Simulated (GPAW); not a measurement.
# SrMg (Fm-3m) in GPAW: single point with PBE

Aim: the single point of SrMg with PBE.

Program: GPAW 26.7.0. These are calculated values, not measurements. Logs are shortened: lines on timing, memory, paths and dates and some standing lists are left out, and cuts for length are marked. The log counts tension as positive stress, the text compression.

## (1) The crystal as given

It takes space group Fm-3m (No. 225, cubic). The conventional cell has a = 6.999 Å, b = 6.999 Å, c = 6.999 Å, α = 90.00°, β = 90.00°, γ = 90.00°. Sr (site symmetry m-3m) has 6 Mg at 3.50 Å as nearest neighbours. Around Mg (site symmetry m-3m) lie 6 Sr at 3.50 Å.

The cell comes from a database or a generator and needn't be the stable form of this composition.

## (2) Single point, PBE

run.py

```python
from ase.io import read
from gpaw import PW
from gpaw.dft import DFT

atoms = read('SrMg.cif')

dft = DFT(atoms,
          mode=PW(800),
          xc='PBE',
          kpts={'size': (7, 7, 7), 'gamma': True},
          occupations={'name': 'fermi-dirac', 'width': 0.05},
          nbands=19,
          convergence={'density': 1e-05, 'energy': 1e-05},
          maxiter=150,
          txt='gpaw.txt')
print(f'Energy: {dft.calculate_energy():.6f} eV')
print('Forces (eV/A):')
print(dft.calculate_forces().round(4))
print('Stress (eV/A^3):', dft.calculate_stress().round(6))
dft.write_gpw_file('gs.gpw')
```

SrMg.cif

```cif
data_SrMg
_cell_length_a 4.94906016
_cell_length_b 4.94906016
_cell_length_c 4.94906016
_cell_angle_alpha 60.00000000
_cell_angle_beta 60.00000000
_cell_angle_gamma 60.00000000
_space_group_name_H-M_alt 'P1'
_space_group_name_Hall 'P 1'
_space_group_IT_number 1
loop_
_space_group_symop_operation_xyz
'x,y,z'
loop_
_atom_site_label
_atom_site_type_symbol
_atom_site_symmetry_multiplicity
_atom_site_Wyckoff_symbol
_atom_site_fract_x
_atom_site_fract_y
_atom_site_fract_z
_atom_site_occupancy
Sr1 Sr 1 a 0.5000000000 0.5000000000 0.5000000000 1
Mg1 Mg 1 a 0.0000000000 0.0000000000 0.0000000000 1
```

Potentials or basis: GPAW PAW data sets (gpaw-data 1.2.1), pw.

Command:

```bash
$ OMP_NUM_THREADS=1 python run.py
```

gpaw.txt:

```text
Diagonalizing LCAO Hamiltonian
Converting LCAO to pw mode

                     Sr

       Mg

Atoms  # Å, Bohr magnetons
|   | symbol |        x |        y |        z |    initial magnetic moments |
|---|--------|----------|----------|----------|-----------------------------|
| 0 |     Sr | 4.949060 | 2.857341 | 2.020445 | ( 0.0000,  0.0000,  0.0000) |
| 1 |     Mg | 0.000000 | 0.000000 | 0.000000 | ( 0.0000,  0.0000,  0.0000) |

Unit cell  # Å
| periodic |        x |        y |        z |  lengths |    angles |
|----------|----------|----------|----------|----------|-----------|
|      yes | 4.949060 | 0.000000 | 0.000000 | 4.949060 | 60.000000 |
|      yes | 2.474530 | 4.286012 | 0.000000 | 4.949060 | 60.000000 |
|      yes | 2.474530 | 1.428671 | 4.040891 | 4.949060 | 60.000000 |

Number of symmetries: 48
Symmetry operations  # r_c * U_cc + t_c -> r_c
|    | kind |            matrix            |
|----|------|------------------------------|
|  0 |  σ   |  1, 0, 0,  1, 0,-1,  1,-1, 0 |
|  1 |  C2  |  1, 0, 0,  1,-1, 0,  1, 0,-1 |
|  2 |  E   |  1, 0, 0,  0, 1, 0,  0, 0, 1 |
|  3 |  σ   |  1, 0, 0,  0, 0, 1,  0, 1, 0 |
|  4 |  C4  |  1, 0,-1,  1, 0, 0,  1,-1, 0 |
|  5 |  S6  |  1, 0,-1,  1,-1, 0,  1, 0, 0 |
|  6 |  σ   |  1, 0,-1,  0, 1,-1,  0, 0,-1 |
|  7 |  C3  |  1, 0,-1,  0, 0,-1,  0, 1,-1 |
|  8 |  S6  |  1,-1, 0,  1, 0, 0,  1, 0,-1 |
|  9 |  C4  |  1,-1, 0,  1, 0,-1,  1, 0, 0 |
| 10 |  C3  |  1,-1, 0,  0,-1, 1,  0,-1, 0 |
| 11 |  σ   |  1,-1, 0,  0,-1, 0,  0,-1, 1 |
| 12 |  σ   |  0, 1, 0,  1, 0, 0,  0, 0, 1 |
| 13 |  C4  |  0, 1, 0,  0, 1,-1, -1, 1, 0 |
| 14 |  C3  |  0, 1, 0,  0, 0, 1,  1, 0, 0 |
| 15 |  S6  |  0, 1, 0, -1, 1, 0,  0, 1,-1 |
| 16 |  C2  |  0, 1,-1,  1, 0,-1,  0, 0,-1 |
| 17 |  σ   |  0, 1,-1,  0, 1, 0, -1, 1, 0 |
| 18 |  S4  |  0, 1,-1,  0, 0,-1,  1, 0,-1 |
| 19 |  C4  |  0, 1,-1, -1, 1, 0,  0, 1, 0 |
| 20 |  C3  |  0, 0, 1,  1, 0, 0,  0, 1, 0 |
| 21 |  σ   |  0, 0, 1,  0, 1, 0,  1, 0, 0 |
| 22 |  S6  |  0, 0, 1,  0,-1, 1, -1, 0, 1 |
| 23 |  C4  |  0, 0, 1, -1, 0, 1,  0,-1, 1 |
| 24 |  S4  |  0, 0,-1,  1, 0,-1,  0, 1,-1 |
| 25 |  C3  |  0, 0,-1,  0, 1,-1,  1, 0,-1 |
| 26 |  C2  |  0, 0,-1,  0,-1, 0, -1, 0, 0 |
| 27 |  S6  |  0, 0,-1, -1, 0, 0,  0,-1, 0 |
| 28 |  S4  |  0,-1, 1,  1,-1, 0,  0,-1, 0 |
| 29 |  C4  |  0,-1, 1,  0, 0, 1, -1, 0, 1 |
| 30 |  C2  |  0,-1, 1,  0,-1, 0,  1,-1, 0 |
| 31 |  σ   |  0,-1, 1, -1, 0, 1,  0, 0, 1 |
| 32 |  C3  |  0,-1, 0,  1,-1, 0,  0,-1, 1 |
| 33 |  S6  |  0,-1, 0,  0, 0,-1, -1, 0, 0 |
| 34 |  S4  |  0,-1, 0,  0,-1, 1,  1,-1, 0 |
| 35 |  C2  |  0,-1, 0, -1, 0, 0,  0, 0,-1 |
| 36 |  C2  | -1, 1, 0,  0, 1, 0,  0, 1,-1 |
| 37 |  S6  | -1, 1, 0,  0, 1,-1,  0, 1, 0 |
| 38 |  S4  | -1, 1, 0, -1, 0, 1, -1, 0, 0 |
| 39 |  C3  | -1, 1, 0, -1, 0, 0, -1, 0, 1 |
| 40 |  S6  | -1, 0, 1,  0, 0, 1,  0,-1, 1 |
| 41 |  C2  | -1, 0, 1,  0,-1, 1,  0, 0, 1 |
| 42 |  C3  | -1, 0, 1, -1, 1, 0, -1, 0, 0 |
| 43 |  S4  | -1, 0, 1, -1, 0, 0, -1, 1, 0 |
| 44 |  C2  | -1, 0, 0,  0, 0,-1,  0,-1, 0 |
| 45 |  i   | -1, 0, 0,  0,-1, 0,  0, 0,-1 |
| 46 |  σ   | -1, 0, 0, -1, 1, 0, -1, 0, 1 |
| 47 |  C2  | -1, 0, 0, -1, 0, 1, -1, 1, 0 |

BZ-sampling:
  Number of BZ points: 343
  Number of IBZ points: 20

  Monkhorst-Pack size: [7, 7, 7]
  Monkhorst-Pack shift: [0, 0, 0]

K-points  # in reciprocal-cell coordinates
|     |                                coordinates |     weight |
|-----|--------------------------------------------|------------|
|   0 | (  0.00000000,   0.00000000,   0.00000000) | 0.00291545 |
|   1 | (  0.14285714,   0.14285714,   0.00000000) | 0.01749271 |
|   2 | (  0.14285714,   0.14285714,   0.14285714) | 0.02332362 |
|   3 | (  0.28571429,   0.14285714,   0.14285714) | 0.03498542 |
|   4 | (  0.28571429,   0.28571429,   0.00000000) | 0.01749271 |
|   5 | (  0.28571429,   0.28571429,   0.14285714) | 0.06997085 |
|   6 | (  0.28571429,   0.28571429,   0.28571429) | 0.02332362 |
|   7 | (  0.42857143,  -0.28571429,  -0.28571429) | 0.03498542 |
|   8 | (  0.42857143,   0.28571429,  -0.42857143) | 0.13994169 |
|   9 | (  0.42857143,   0.28571429,  -0.28571429) | 0.06997085 |
| ... |                                            |            |
|  19 | (  0.42857143,   0.42857143,   0.42857143) | 0.02332362 |

Plane wave coefficients: 4477
Cutoff: 800.0 eV

Spin-components: 1 (collinear spins)
Bands:           19
Projectors:      10
Spin-degeneracy: 2
Datatype:        complex128

Parallelization:
  kpt:    1
  domain: 1
  band:   1

Density:
  Valence electrons: 20.0
  Components: 1
  Grid points: [35 35 35]
  Charge: 0.0  # |e|

Potential:
  Grid points: [35 35 35]

species:
  Sr:
    name:    Strontium
    Z:       38.0
    valence: 10
    core:    28
    charge:  0.0  # [|e|]
    compensation charges:
      type: gauss
      rc: 0.40  # [Å]
      lmax: 2
    cutoffs:
      filter: 2.39  # [Å]
      core: 1.85  # [Å]
    projectors
    | kind |    occ | energy [eV] | rcut [Å] |
    |------|--------|-------------|----------|
    |   4s |  2.000 |     -40.883 |    1.291 |
    |   5s |  2.000 |      -3.525 |    1.291 |
    |   4p |  6.000 |     -22.826 |    1.291 |
    |    p |        |       4.386 |    1.291 |
    |    d |        |       0.000 |    1.254 |

    Using partial waves for Sr as LCAO basis

  Mg:
    name:    Magnesium
    Z:       12.0
    valence: 10
    core:    2
    charge:  0.0  # [|e|]
    compensation charges:
      type: gauss
      rc: 0.33  # [Å]
      lmax: 2
    cutoffs:
      filter: 1.86  # [Å]
      core: 0.54  # [Å]
    projectors
    | kind |    occ | energy [eV] | rcut [Å] |
    |------|--------|-------------|----------|
    |   2s |  2.000 |     -79.840 |    1.090 |
    |   3s |  2.000 |      -4.705 |    1.090 |
    |   2p |  6.000 |     -46.613 |    1.085 |
    |   3p |  0.000 |      -1.330 |    1.085 |
    |    d |        |       0.000 |    1.037 |

    Using partial waves for Mg as LCAO basis

Reference energy: -91946.414897  # eV

eigensolver:
  PPCG
  Converge bands: occupied
  niter=2

density mixing:
  MSR1-Mixer
  Pratt-step length: 0.05
  Maximum mixing coefficient: 0.75
  Old densities: 10
  SVD Regularization: 0.005
  Good broyden scale: 1.0
  Trust region scale: 1.0
  Backstep threshold: 4.0
  History deletion threshold: 6.0
  Fourier metric: weight=20.0, sigma=0.015

occupation numbers:
  Fermi-Dirac:
    width: 0.0500  # eV

poisson solver:
  ecut: 6400.0  # eV

xc functional:
  name: PBE with 2 nearest neighbor stencil

convergence criteria:
- Maximum integral of absolute [dens]ity change: 1e-05 electrons / valence electron
- Maximum [total energy] change in last 3 cyles: 1e-05 eV / valence electron
- Maximum integral of absolute [eigenst]ate change: 4e-08 eV^2 / valence electron
maximum number of iterations: 150

SCF iterations
|iter     | |      energy | eigst |  dens |
|---------|-|-------------|-------|-------|
|iter:   1| |   -2.877789 | +0.14 |       |
|iter:   2| |   -2.902256 | -1.19 | -1.57 |
|iter:   3| |   -2.870403 | -2.22 | -1.61 |
|iter:   4| |   -2.866189 | -2.65 | -1.92 |
|iter:   5| |   -2.866409 | -3.83 | -2.40 |
|iter:   6| |   -2.866425 | -5.32 | -3.25 |
|iter:   7| |   -2.866431c| -6.48 | -3.76 |
|iter:   8| |   -2.866431c| -7.75c| -4.26 |
|iter:   9| |   -2.866431c| -7.88c| -5.37c|
SCF steps: 9
Energy contributions relative to reference atoms: (reference = -91946.414897)

Energy contributions:
  Kinetic:          -2.852629
  Coulomb:           5.222416
  Zero:             -0.156567
  External:          0.000000
  Xc:               -5.071887
  Entropy:          -0.015527
  Spinorbit:         0.000000
  ----------------------------
  Free energy:      -2.874195
  Extrapolated:     -2.866431

Forces  # eV/Ang
|        x |        y |       z |
|----------|----------|---------|
| -0.00000 | -0.00000 | 0.00000 |  # Sr   0
| -0.00000 | -0.00000 | 0.00000 |  # Mg   1

Stress tensor  # eV/Ang^3
|         x |         y |         z |
|-----------|-----------|-----------|
| -0.001124 |  0.000000 | -0.000000 |
| -0.000000 | -0.001124 | -0.000000 |
|  0.000000 | -0.000000 | -0.001124 |

Writing to gs.gpw (mode='')

  __  _  _
 | _ |_)|_||  |
 |__||  | ||/\| - 26.7.0

Input parameters:
  mode=PW(ecut=800.0),
  convergence={'density': 1e-05, 'energy': 1e-05},
  kpts=MonkhorstPack(size=(7, 7, 7), gamma=True),
  maxiter=150,
  nbands=19,
  occupations=Occupations(name='fermi-dirac', width=0.05),
  xc=XC(name='PBE')
# Writing to gs.gpw (mode='')
```

stdout:

```text
Energy: -2.866431 eV
Forces (eV/A):
[[-0. -0.  0.]
 [-0. -0.  0.]]
Stress (eV/A^3): [-0.001124 -0.001124 -0.001124 -0.       -0.        0.      ]
```

Run time: 30 s. Hardware: 1 thread of Arm Neoverse V2, shared host; peak memory 0.23 GiB.

Results:

```yaml
Free_energy: -2.8742 eV
Pressure: 0.2 GPa
Band_gap_on_the_k_mesh: none (metal or under the smearing width)
```

Levels at points of the mesh, in eV from the Fermi level:
| k point | band 7 | band 8 | band 9 | band 10 | band 11 | band 12 | band 13 | band 14 |
| --- | --- | --- | --- | --- | --- | --- | --- | --- |
| (0.00, 0.00, 0.00) | -18.33 | -18.33 | -4.45 | 1.95 | 1.95 | 1.95 | 2.63 | 2.63 |

## (3) The reference run

An earlier run on the cell as given: functional PBE; potentials or basis GPAW PAW data sets (gpaw-data 1.2.1); cutoff 800 eV; basis pw; k mesh 7 × 7 × 7; occupations fermi-dirac, width 0.05 eV; no spin polarisation.

- Pressure: 0.2 GPa
- Band gap on the k mesh: none (metal or under the smearing width)
